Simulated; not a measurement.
# IrRh4: from a guess to a relaxed structure, part 4 of 4

Where does this trial cell of IrRh4 go when cell and atoms are let free?

DFT PBE, scalar-relativistic, plane waves, PAW. The steps go on from the part before.

## (5) Full relaxation

The end of the coarse run is made exact in the group found at a tolerance of 0.06 Å and reduced to its primitive cell.

input.yaml

```yaml
crystal:
  lattice:
    - [2.7424354306, 0.0, 0.0]
    - [-1.3712177153, 2.3750187512, 0.0]
    - [0.0, 0.0, 21.828092946]
  atoms:
    - { symbol: Ir, position: [0.6666666667, 0.3333333333, 0.75] }
    - { symbol: Ir, position: [0.3333333333, 0.6666666667, 0.25] }
    - { symbol: Rh, position: [0.6666666667, 0.3333333333, 0.9503460125] }
    - { symbol: Rh, position: [0.6666666667, 0.3333333333, 0.1502909616] }
    - { symbol: Rh, position: [0.6666666667, 0.3333333333, 0.3497090384] }
    - { symbol: Rh, position: [0.6666666667, 0.3333333333, 0.5496539875] }
    - { symbol: Rh, position: [0.3333333333, 0.6666666667, 0.6502909616] }
    - { symbol: Rh, position: [0.3333333333, 0.6666666667, 0.8497090384] }
    - { symbol: Rh, position: [0.3333333333, 0.6666666667, 0.0496539875] }
    - { symbol: Rh, position: [0.3333333333, 0.6666666667, 0.4503460125] }
basis:
  ecutwfc: 420
kpoints:
  mp_grid: { grid: [18, 18, 2] }
hamiltonian:
  xc: pbe
scf:
  occupations: { method: gaussian, width: 0.1 }
output:
  forces: true
  stress: true
  eigenvalues: true
relax:
  adjacent_minimum: "off"
  f_tol: 0.01
  max_steps: 80
  cell: { stress_tol: 0.05 }
```

Started as:

```sh
> dft run input.yaml --threads 1 --pin off --max-ram 2560MiB --backend cpu --events-out ev --progress --plain --runs-dir out
```

Log:

```text
Warning: RAYON_NUM_THREADS=1 ignored (pool sized by the plan → 1); use --threads N
Engine: dft, x86_64-unknown-linux-gnu
Pseudopotentials: kind: paw
Pseudopotential: Ir, paw, valence charge 17, recommended cutoff 420 eV (normal), Ir.paw
Pseudopotential: Rh, paw, valence charge 17, recommended cutoff 420 eV (normal), Rh.paw
Functional definition: PBE
  parameter kappa = 0.804
  parameter beta = 0.06672455060314922
  exchange = pbe_x(kappa = kappa, mu = beta*pi^2/3)
  correlation = pbe_c(beta = beta)
Crystal: 10 atoms, lattice volume = 142.174 Å³
Basis set: ecut = 420 eV, 2791 PW (Γ), exchange–correlation on 40×40×300 points (8 copies of the dense FFT grid, shifted against one another)
Bands: 102, of which v1, the nominal top of the filled ones, is band 85 counted from 1 (84 counted from 0)
Symmetry: 24 space group operations
Space group: P63/mmc (ITA 194), of the structure as read, at distance tolerance 5.2e-5 Å
k-points: 74 of 648
Non-local potential: Ir, projectors of the file, l = 0: 3, l = 1: 2, l = 2: 2, l = 3: 1
Non-local potential: Rh, projectors of the file, l = 0: 3, l = 1: 2, l = 2: 2, l = 3: 1
PAW form: soft (Blöchl's): semilocal exchange-correlation on the pseudo side does not see the compensation charge
PAW one-centre angular grid: Ir, 590 points (default); XC on 64 Gauss nodes
PAW one-centre angular grid: Rh, 590 points (default); XC on 64 Gauss nodes
Initial density: superposition of atomic densities (neutral atoms: chi_scale 0, normalization atom), corrected by the library's trained network
Initial wavefunctions: pseudopotential atomic-orbital guess
Functional: x = pbe(κ = 0.804, μ = 0.2195149727645171), c = pbe(β = 0.06672455060314922)
SCF iter   1: F=—  HF=-75093.418354 eV  |F-HF|=—  |Δ(HF+E_count)|=         —  Δρ=9.27e-3  dr2=3.30e-1  ethr=1.77e-3  ⟨swp⟩=5.6  Hψ=24045  notcnv=0  defer=144
preconditioner: auto → Kerker (q_TF=auto, 2.811 Å⁻¹)  [metal: Δε(μ)=0.003 eV  Ē_g=6.236 eV  σ=0.100 eV  W_gap=0.02  n_scr=60 (ndim 8)  ℏωp=29.5 eV  f_vac=0.000  D(μ)=15.08/eV (n_scr^D=180)]
SCF iter   2: F=—  HF=-75093.424526 eV  |F-HF|=—  |Δ(HF+E_count)|=   6.17e-3  Δρ=5.09e-3  dr2=1.10e-1  ethr=1.94e-4  ⟨swp⟩=1.0  Hψ=8732  notcnv=0  defer=160
SCF iter   3: F=—  HF=-75093.425945 eV  |F-HF|=—  |Δ(HF+E_count)|=   1.42e-3  Δρ=5.58e-4  dr2=3.69e-3  ethr=6.46e-5  ⟨swp⟩=1.0  Hψ=7180  notcnv=0  defer=160
SCF iter   4: F=—  HF=-75093.425838 eV  |F-HF|=—  |Δ(HF+E_count)|=   1.07e-4  Δρ=2.00e-4  dr2=3.92e-4  ethr=2.17e-6  ⟨swp⟩=1.0  Hψ=7185  notcnv=0  defer=160
SCF iter   5: F=—  HF=-75093.425817 eV  |F-HF|=—  |Δ(HF+E_count)|=   2.05e-5  Δρ=5.98e-5  dr2=2.02e-5  ethr=2.30e-7  ⟨swp⟩=1.2  Hψ=7219  notcnv=0  defer=160
SCF iter   6: F=—  HF=-75093.425826 eV  |F-HF|=—  |Δ(HF+E_count)|=   8.93e-6  Δρ=1.25e-5  dr2=4.62e-7  ethr=1.19e-8  ⟨swp⟩=1.5  Hψ=7524  notcnv=0  defer=160
SCF iter   7: F=-75093.425826 eV  HF=-75093.425826 eV  |F-HF|=2.53e-8  |Δ(HF+E_count)|=   7.13e-8  Δρ=4.75e-6  dr2=3.71e-8  ethr=5.88e-11  ⟨swp⟩=8.9  Hψ=26820  notcnv=0
SCF 1 converged in 7 iterations: F = -75093.425826 eV  dr2 = 3.71e-8
relax step   1: F+E_penalty+E_count = -75093.42582612 eV  Δ(F+E_penalty+E_count) = +0.000e0 eV  max|allowed force component| = 8.960e-2 eV/Å  Δτ_max = 0.0000 Å  P = -0.403 GPa  Ω = 142.174 Å³  (7 SCF iters, dr2 threshold 1.00e-7 eV, accepted)
Crystal: 10 atoms, lattice volume = 141.487 Å³
Basis set: ecut = 420 eV, 2779 PW (Γ), exchange–correlation on 40×40×300 points (8 copies of the dense FFT grid, shifted against one another)
Initial density: handed on by an earlier stage of this run
Initial wavefunctions: those handed on with the density
iter 1 solved again at ethr=1.23e-5 eV; its pass at ethr=3.10e-3 eV (dr2=2.08e-2 eV) is discarded
SCF iter   1: F=—  HF=-75093.435635 eV  |F-HF|=—  |Δ(HF+E_count)|=         —  Δρ=3.21e-3  dr2=2.19e-2  ethr=1.23e-5  ⟨swp⟩=2.1  Hψ=35925  notcnv=0
preconditioner: auto → Kerker (q_TF=auto, 2.813 Å⁻¹)  [metal: Δε(μ)=0.003 eV  Ē_g=6.261 eV  σ=0.100 eV  W_gap=0.01  n_scr=60 (ndim 8)  ℏωp=29.6 eV  f_vac=0.000  D(μ)=15.65/eV (n_scr^D=180)]
SCF iter   2: F=—  HF=-75093.434943 eV  |F-HF|=—  |Δ(HF+E_count)|=   6.92e-4  Δρ=1.53e-3  dr2=6.39e-3  ethr=1.23e-5  ⟨swp⟩=1.0  Hψ=7548  notcnv=0
SCF iter   3: F=—  HF=-75093.434735 eV  |F-HF|=—  |Δ(HF+E_count)|=   2.08e-4  Δρ=2.35e-4  dr2=2.48e-4  ethr=3.76e-6  ⟨swp⟩=1.0  Hψ=7548  notcnv=0
SCF iter   4: F=—  HF=-75093.434811 eV  |F-HF|=—  |Δ(HF+E_count)|=   7.55e-5  Δρ=7.02e-5  dr2=1.05e-5  ethr=1.46e-7  ⟨swp⟩=1.0  Hψ=7549  notcnv=0
SCF iter   5: F=—  HF=-75093.434811 eV  |F-HF|=—  |Δ(HF+E_count)|=   2.48e-7  Δρ=1.64e-5  dr2=2.01e-6  ethr=6.20e-9  ⟨swp⟩=1.2  Hψ=7577  notcnv=0
SCF iter   6: F=-75093.434811 eV  HF=-75093.434811 eV  |F-HF|=3.36e-8  |Δ(HF+E_count)|=   2.26e-9  Δρ=5.82e-6  dr2=5.12e-8  ethr=5.88e-10  ⟨swp⟩=3.2  Hψ=20080  notcnv=0
SCF 2 converged in 6 iterations: F = -75093.434811 eV  dr2 = 5.12e-8
relax step   2: F+E_penalty+E_count = -75093.43481081 eV  Δ(F+E_penalty+E_count) = -8.985e-3 eV  max|allowed force component| = 4.456e-2 eV/Å  Δτ_max = 0.0093 Å  P = +0.723 GPa  Ω = 141.487 Å³  energy of the carried Pulay correction = +4.377e-4 eV  (6 SCF iters, dr2 threshold 1.00e-6 eV, accepted)
Crystal: 10 atoms, lattice volume = 141.967 Å³
Basis set: ecut = 420 eV, 2803 PW (Γ), exchange–correlation on 40×40×300 points (8 copies of the dense FFT grid, shifted against one another)
iter 1 solved again at ethr=4.37e-6 eV; its pass at ethr=3.10e-3 eV (dr2=7.44e-3 eV) is discarded
SCF iter   1: F=—  HF=-75093.438051 eV  |F-HF|=—  |Δ(HF+E_count)|=         —  Δρ=1.25e-3  dr2=7.02e-3  ethr=4.37e-6  ⟨swp⟩=2.3  Hψ=28658  notcnv=0
preconditioner: auto → Kerker (q_TF=auto, 2.811 Å⁻¹)  [metal: Δε(μ)=0.003 eV  Ē_g=6.239 eV  σ=0.100 eV  W_gap=0.01  n_scr=60 (ndim 8)  ℏωp=29.6 eV  f_vac=0.000  D(μ)=15.35/eV (n_scr^D=180)]
SCF iter   2: F=—  HF=-75093.437887 eV  |F-HF|=—  |Δ(HF+E_count)|=   1.64e-4  Δρ=5.88e-4  dr2=2.00e-3  ethr=4.13e-6  ⟨swp⟩=1.0  Hψ=7548  notcnv=0
SCF iter   3: F=—  HF=-75093.437835 eV  |F-HF|=—  |Δ(HF+E_count)|=   5.20e-5  Δρ=1.03e-4  dr2=1.09e-4  ethr=1.18e-6  ⟨swp⟩=1.0  Hψ=7548  notcnv=0
SCF iter   4: F=—  HF=-75093.437898 eV  |F-HF|=—  |Δ(HF+E_count)|=   6.33e-5  Δρ=3.43e-5  dr2=2.26e-6  ethr=6.42e-8  ⟨swp⟩=1.0  Hψ=7548  notcnv=0
SCF iter   5: F=—  HF=-75093.437897 eV  |F-HF|=—  |Δ(HF+E_count)|=   4.65e-7  Δρ=1.27e-5  dr2=1.12e-6  ethr=1.33e-9  ⟨swp⟩=2.1  Hψ=10840  notcnv=0
SCF iter   6: F=-75093.437897 eV  HF=-75093.437897 eV  |F-HF|=9.87e-8  |Δ(HF+E_count)|=   6.96e-8  Δρ=3.38e-6  dr2=1.04e-7  ethr=5.88e-10  ⟨swp⟩=3.7  Hψ=21812  notcnv=0
SCF 3 converged in 6 iterations: F = -75093.437897 eV  dr2 = 1.04e-7
relax step   3: F+E_penalty+E_count = -75093.43789717 eV  Δ(F+E_penalty+E_count) = -3.086e-3 eV  max|allowed force component| = 5.775e-3 eV/Å  Δτ_max = 0.0033 Å  P = -0.164 GPa  Ω = 141.967 Å³  energy of the carried Pulay correction = +1.313e-4 eV  (6 SCF iters, dr2 threshold 1.00e-6 eV, accepted)
[... 12 lines left out ...]
relax step   4: F+E_penalty+E_count = -75093.43801298 eV  Δ(F+E_penalty+E_count) = -1.158e-4 eV  max|allowed force component| = 6.480e-3 eV/Å  Δτ_max = 0.0009 Å  P = +0.057 GPa  Ω = 141.857 Å³  energy of the carried Pulay correction = +2.014e-4 eV  (6 SCF iters, dr2 threshold 1.20e-7 eV, accepted)
[... 12 lines left out ...]
relax step   5: F+E_penalty+E_count = -75093.43800744 eV  Δ(F+E_penalty+E_count) = +5.539e-6 eV  max|allowed force component| = 4.391e-4 eV/Å  Δτ_max = 0.0005 Å  P = -0.001 GPa  Ω = 141.885 Å³  energy of the carried Pulay correction = +1.839e-4 eV  (6 SCF iters, dr2 threshold 1.65e-8 eV, accepted)
Initial wavefunctions: pseudopotential atomic-orbital guess (no wavefunctions were taken with the density)
iter 1 solved again at ethr=6.86e-8 eV; its pass at ethr=3.10e-3 eV (dr2=1.17e-4 eV) is discarded
SCF iter   1: F=—  HF=-75093.437644 eV  |F-HF|=—  |Δ(HF+E_count)|=         —  Δρ=2.00e-4  dr2=1.29e-6  ethr=6.86e-8  ⟨swp⟩=3.1  Hψ=42027  notcnv=0
SCF iter   2: F=—  HF=-75093.437800 eV  |F-HF|=—  |Δ(HF+E_count)|=   1.56e-4  Δρ=1.02e-4  dr2=3.21e-7  ethr=7.58e-10  ⟨swp⟩=2.5  Hψ=11489  notcnv=0
SCF iter   3: F=—  HF=-75093.437830 eV  |F-HF|=—  |Δ(HF+E_count)|=   3.01e-5  Δρ=3.12e-6  dr2=1.11e-9  ethr=1.89e-10  ⟨swp⟩=1.0  Hψ=7549  notcnv=0
iter 4 did not close the SCF: its close was put off for the readings that it lacked (scf_convergence_deferred on its scf_iter line)
SCF iter   4: F=-75093.437830 eV  HF=-75093.437830 eV  |F-HF|=1.46e-11  |Δ(HF+E_count)|=   2.41e-8  Δρ=3.01e-7  dr2=2.94e-11  ethr=1.00e-12  ⟨swp⟩=2.4  Hψ=12972  notcnv=0
iter 5 did not close the SCF: its close was put off for the readings that it lacked (scf_convergence_deferred on its scf_iter line)
SCF iter   5: F=-75093.437830 eV  HF=-75093.437830 eV  |F-HF|=1.46e-11  |Δ(HF+E_count)|=  2.91e-11  Δρ=9.11e-8  dr2=2.99e-12  ethr=1.00e-12  ⟨swp⟩=1.0  Hψ=7548  notcnv=0
iter 6 did not close the SCF: its close was put off for the readings that it lacked (scf_convergence_deferred on its scf_iter line)
SCF iter   6: F=-75093.437830 eV  HF=-75093.437830 eV  |F-HF|=2.91e-11  |Δ(HF+E_count)|=  1.46e-11  Δρ=1.63e-8  dr2=2.73e-13  ethr=1.00e-12  ⟨swp⟩=1.0  Hψ=7548  notcnv=0
iter 7 did not close the SCF: its close was put off for the readings that it lacked (scf_convergence_deferred on its scf_iter line)
SCF iter   7: F=-75093.437830 eV  HF=-75093.437830 eV  |F-HF|=0.00e0  |Δ(HF+E_count)|=  1.46e-11  Δρ=2.93e-9  dr2=1.77e-14  ethr=1.00e-12  ⟨swp⟩=1.0  Hψ=7548  notcnv=0
SCF iter   8: F=-75093.437830 eV  HF=-75093.437830 eV  |F-HF|=0.00e0  |Δ(HF+E_count)|=    0.00e0  Δρ=1.08e-9  dr2=2.03e-15  ethr=1.00e-12  ⟨swp⟩=1.0  Hψ=15392  notcnv=0
SCF 6 converged in 8 iterations: F = -75093.437830 eV  dr2 = 2.03e-15
relax step   6: F+E_penalty+E_count = -75093.43783049 eV  Δ(F+E_penalty+E_count) = +1.769e-4 eV  max|allowed force component| = 4.369e-4 eV/Å  Δτ_max = 0.0000 Å  P = -0.001 GPa  Ω = 141.885 Å³  stress off target by 6.14e-4 GPa  SCF on the basis re-selected at this cell (its energy is not comparable with the rows above)  (8 SCF iters)
basis re-selected at this cell: Δ(F+E_penalty+E_count) = +1.769e-4 eV, ΔP = +0.000 GPa vs the last step (what re-selecting the basis moved, of the pressure what is left beyond the Pulay correction that the steps carried, after the strain that the cell walked since its last selection, with what the two solves' SCF thresholds leave and, on support functions, any second-order correction that the steps lacked; it is no measure of the basis error at this ecutwfc). This SCF's stress stands 6.14e-4 GPa from its target on what of the cell is left free (relax.cell.stress_tol is 5.00e-2 GPa) and its largest allowed force component is 4.37e-4 eV/Å (relax.f_tol is 1.00e-2 eV/Å): within both
SCF converged after 8 iterations
Free energy (F): -75093.437830 eV
Harris-Foulkes:  -75093.437830 eV  (|F-HF|=0.00e0)
Internal energy: -75093.361140 eV  (E = F + TS)
E sigma→0 (E₀):  -75093.399485 eV
Entropy (-TS):   -0.076690 eV (-7.669 meV/atom)
Fermi energy:    22.446072 eV
--- Per-component energies (eV) ---
  E_band       = -951.954876
  E_kinetic    = 5826.937649
  E_local      = -14955.430943  (includes V_loc(G=0)·N_el)
  E_nonlocal   = 2982.275273
  E_hartree    = 5326.249736
  E_xc         = -2309.234095
  E_vxc        = -2826.195447  (∫ρ·V_xc dr)
  E_paw        = -47141.795966  (= ΣΔE_a)
  E_vpaw       = -2632.047977  (= ΣTr[D̂ρ^β])
  E_aug_tail   = 0.007100  (compensation charges beyond the density's cutoff)
  E_ewald      = -24822.369894
  E_smearing   = -0.076690  (= −TS)
  E_closure    = -0.000000  (closes the sum)
  Σ components = -75093.437830   (vs F -75093.437830, Δ=0.00e0)
--- Forces (eV/Å), atoms counted from 1 ---
  atom   1  Ir     0.00000000    -0.00000000    -0.00000000
  atom   2  Ir     0.00000000     0.00000000     0.00000000
  atom   3  Rh    -0.00000000    -0.00000000     0.00043693
  atom   4  Rh    -0.00000000    -0.00000000    -0.00002800
  atom   5  Rh     0.00000000    -0.00000000     0.00002800
  atom   6  Rh     0.00000000    -0.00000000    -0.00043693
  atom   7  Rh     0.00000000     0.00000000    -0.00002800
  atom   8  Rh     0.00000000     0.00000000     0.00002800
  atom   9  Rh    -0.00000000     0.00000000    -0.00043693
  atom  10  Rh     0.00000000     0.00000000     0.00043693
  max |Σ_I F_I| component: 1.39e-17 eV/Å
--- Stress (GPa, compression-positive) ---
       -0.000614       0.000000      -0.000000
        0.000000      -0.000614       0.000000
       -0.000000       0.000000      -0.000434
  P = ⅓ Tr σ = -0.0006 GPa (-0.006 kbar)
--- Band table (eV; the first three rows and the last of 74) ---
  k-point 0: bands = ["-70.3262", "-70.3262", "-56.4621", "-56.4620", "-56.4584", "-56.4582", "-56.3818", "-56.3818", "-56.3305", "-56.3305", "-27.2389", "-27.2389", "-26.9008", "-26.9008", "-26.9008", "-26.9008", "-24.5943", "-24.5829", "-24.4701", "-24.4464", "-24.2563", "-24.2391", "-24.0627", "-24.0627", "-24.0622", "-24.0622", "-24.0593", "-24.0593", "-24.0587", "-24.0587", "-24.0278", "-24.0228", "-23.9850", "-23.9850", "-23.9849", "-23.9849", "-23.9361", "-23.9361", "-23.9361", "-23.9361", "13.1463", "13.1837", "14.9442", "15.1580", "15.7439", "15.8310", "16.1550", "16.5123", "16.5238", "16.5443", "18.8369", "18.8821", "18.8821", "18.8932", "18.8932", "19.0155", "19.0198", "19.2410", "19.2410", "19.2965", "19.3092", "19.3092", "19.4160", "19.4429", "19.4429", "19.4696", "19.4696", "19.4901", "19.4901", "19.6676", "19.6913", "19.6982", "19.6982", "19.8467", "19.8467", "19.9590", "19.9590", "20.4744", "20.4744", "20.8629", "20.8629", "20.9197", "20.9197", "21.4751", "21.6144", "21.6144", "21.6855", "21.6855", "21.7627", "22.2003", "22.2003", "22.3578", "22.3578", "22.5089", "22.5089", "22.6312", "22.6312", "22.6453", "22.6453", "22.9543", "30.6260", "32.4385"]
  k-point 1: bands = ["-70.3262", "-70.3262", "-56.4621", "-56.4621", "-56.4583", "-56.4583", "-56.3818", "-56.3818", "-56.3305", "-56.3305", "-27.2389", "-27.2389", "-26.9008", "-26.9008", "-26.9008", "-26.9008", "-24.5890", "-24.5890", "-24.4581", "-24.4581", "-24.2474", "-24.2474", "-24.0625", "-24.0625", "-24.0625", "-24.0625", "-24.0590", "-24.0590", "-24.0590", "-24.0590", "-24.0253", "-24.0253", "-23.9850", "-23.9850", "-23.9850", "-23.9850", "-23.9361", "-23.9361", "-23.9361", "-23.9361", "13.1646", "13.1646", "15.0446", "15.0446", "15.7702", "15.7702", "16.3440", "16.3440", "16.5490", "16.5490", "18.8874", "18.8874", "18.8874", "18.8874", "18.9245", "18.9245", "19.1277", "19.1277", "19.2709", "19.2709", "19.2709", "19.2709", "19.3981", "19.3981", "19.4448", "19.4448", "19.4448", "19.4448", "19.5952", "19.5952", "19.5952", "19.5952", "19.9165", "19.9165", "19.9165", "19.9165", "20.5534", "20.5534", "20.5951", "20.5951", "20.5951", "20.5951", "21.2643", "21.2643", "21.2643", "21.2643", "21.9945", "21.9945", "21.9945", "21.9945", "22.4595", "22.4595", "22.4595", "22.4595", "22.5598", "22.5598", "22.6379", "22.6379", "22.6379", "22.6379", "31.1543", "31.1543"]
  k-point 2: bands = ["-70.3250", "-70.3250", "-56.4600", "-56.4599", "-56.4564", "-56.4562", "-56.3799", "-56.3798", "-56.3292", "-56.3292", "-27.2362", "-27.2362", "-26.9185", "-26.9185", "-26.9050", "-26.9050", "-24.5889", "-24.5780", "-24.4676", "-24.4450", "-24.2582", "-24.2414", "-24.0797", "-24.0792", "-24.0723", "-24.0718", "-24.0667", "-24.0661", "-24.0630", "-24.0624", "-24.0321", "-24.0280", "-23.9930", "-23.9929", "-23.9887", "-23.9886", "-23.9495", "-23.9493", "-23.9388", "-23.9388", "13.2643", "13.3014", "15.0448", "15.2626", "15.8386", "15.9231", "16.2380", "16.5987", "16.6211", "16.6288", "18.7587", "18.7664", "18.8155", "18.9142", "18.9669", "18.9779", "18.9792", "19.1242", "19.2173", "19.2532", "19.3013", "19.3021", "19.3061", "19.3699", "19.4060", "19.5088", "19.5455", "19.5563", "19.5816", "19.6450", "19.7245", "19.7446", "19.7692", "19.7894", "19.9138", "19.9309", "20.0324", "20.3797", "20.4155", "20.8098", "20.8278", "20.8739", "20.8833", "21.0874", "21.2868", "21.5965", "21.6427", "21.6640", "21.7225", "21.7450", "22.1997", "22.3294", "22.3577", "22.5289", "22.5339", "22.6612", "22.6669", "23.1126", "23.1917", "23.9517", "30.6144", "32.4519"]
  k-point 73: bands = ["-70.2808", "-70.2808", "-56.3836", "-56.3836", "-56.3836", "-56.3836", "-56.2942", "-56.2942", "-56.2942", "-56.2942", "-27.3044", "-27.3044", "-27.2964", "-27.2964", "-27.1390", "-27.1390", "-24.4597", "-24.4597", "-24.4547", "-24.4547", "-24.4239", "-24.4239", "-24.4036", "-24.4036", "-24.4012", "-24.4012", "-24.3939", "-24.3939", "-24.3182", "-24.3182", "-24.2531", "-24.2531", "-24.2475", "-24.2475", "-24.2300", "-24.2300", "-24.1059", "-24.1059", "-24.1047", "-24.1047", "16.7503", "16.7503", "17.2615", "17.2615", "17.3462", "17.3462", "17.4366", "17.4366", "17.5249", "17.5249", "17.9170", "17.9170", "17.9269", "17.9269", "17.9486", "17.9486", "18.3422", "18.3422", "18.5869", "18.5869", "19.0557", "19.0557", "19.1006", "19.1006", "19.1347", "19.1347", "19.3335", "19.3335", "19.3516", "19.3516", "20.4037", "20.4037", "20.5611", "20.5611", "20.6811", "20.6811", "21.3909", "21.3909", "22.3552", "22.3552", "22.4139", "22.4139", "22.4644", "22.4644", "22.5226", "22.5226", "22.5616", "22.5616", "22.7456", "22.7456", "27.6831", "27.6831", "28.7334", "28.7334", "28.8187", "28.8187", "29.1475", "29.1475", "29.2185", "29.2185", "29.7476", "29.7476"]
--- Relaxed structure (5 steps of the walk, 5 accepted, 1 SCFs on fresh bases) ---
  F+E_penalty+E_count = -75093.43783049 eV   max|allowed force component| = 4.369e-4 eV/Å   (the final SCF, on the basis selected at the relaxed cell)
  cell:  # Å, volume = 141.8847 Å³
    - [2.730625866050865, 0.0, 0.0]
    - [-1.3653129330254326, 2.3647913682309327, 0.0]
    - [0.0, 0.0, 21.97255792930678]
  atoms:
    - { symbol: Ir, position: [0.6666666666666667, 0.33333333333333337, 0.7500000000000002] }
    - { symbol: Ir, position: [0.33333333333333337, 0.6666666666666667, 0.25000000000000006] }
    - { symbol: Rh, position: [0.6666666666666667, 0.33333333333333337, 0.9502814218738075] }
    - { symbol: Rh, position: [0.6666666666666667, 0.33333333333333337, 0.1500398715154421] }
    - { symbol: Rh, position: [0.6666666666666667, 0.33333333333333337, 0.349960128484558] }
    - { symbol: Rh, position: [0.6666666666666667, 0.33333333333333337, 0.5497185781261928] }
    - { symbol: Rh, position: [0.33333333333333337, 0.6666666666666667, 0.6500398715154422] }
    - { symbol: Rh, position: [0.33333333333333337, 0.6666666666666667, 0.8499601284845582] }
    - { symbol: Rh, position: [0.33333333333333337, 0.6666666666666667, 0.04971857812619268] }
    - { symbol: Rh, position: [0.33333333333333337, 0.6666666666666667, 0.45028142187380743] }
```

Wall time 7 min (1 thread of Intel Xeon Platinum 8259CL at 2.50GHz (Skylake/Cascade Lake), shared host); peak memory 1 GiB.

Step by step:

```
step  E - E(step 1) (eV/cell)  largest force component (eV/Å)  pressure (GPa)  volume (Å³)
   1                   0.0000                          0.0896           -0.40       142.17
   2                  -0.0090                          0.0446            0.72       141.49
   3                  -0.0121                          0.0058           -0.16       141.97
   4                  -0.0122                          0.0065            0.06       141.86
   5                  -0.0122                          0.0004            0.00       141.88
   6                  -0.0120                          0.0004            0.00       141.88
```

Step 1 is the start. Step 6 repeats the geometry before it on a plane-wave basis chosen anew for that cell, so its energy need not be comparable with the rows above.

|  | before | after | change |
| --- | --- | --- | --- |
| a (Å) | 2.742 | 2.731 | -0.4 % |
| b (Å) | 2.742 | 2.731 | -0.4 % |
| c (Å) | 21.828 | 21.973 | +0.7 % |
| volume (Å³/atom) | 14.22 | 14.19 | -0.2 % |
| shortest distance (Å) | 2.684 | 2.694 | +0.4 % |
| space group (0.01 Å) | P6_3/mmc | P6_3/mmc | same |

The run keeps the 24 symmetry operations of the start, so it could not have lowered the symmetry.

## (6) Outcome

The summary covers parts 1 to 4. Changes of volume or cell count from the first structure of part 1.

| quantity | value |
| --- | --- |
| symmetry at the end (tolerance 0.05 Å) | space group P6_3/mmc (No. 194) |
| conventional cell | a = 2.731 Å, b = 2.731 Å, c = 21.973 Å, α = 90.00°, β = 90.00°, γ = 120.00° |
| volume | 14.19 Å³/atom |
| energy over the elements | +0.03 eV/atom |
| gap on the mesh | none (metal) |

The space group P6_3/mmc (No. 194) is kept, and the volume per atom grows by 3.6 % from the first guess. The formation energy of this structure is too near zero to say whether it is bound against the elements. No finished test with a distortion of lower symmetry is shown, so the end may be a saddle point. Spin-orbit coupling is left out for Ir. Other magnetic orders were not searched.
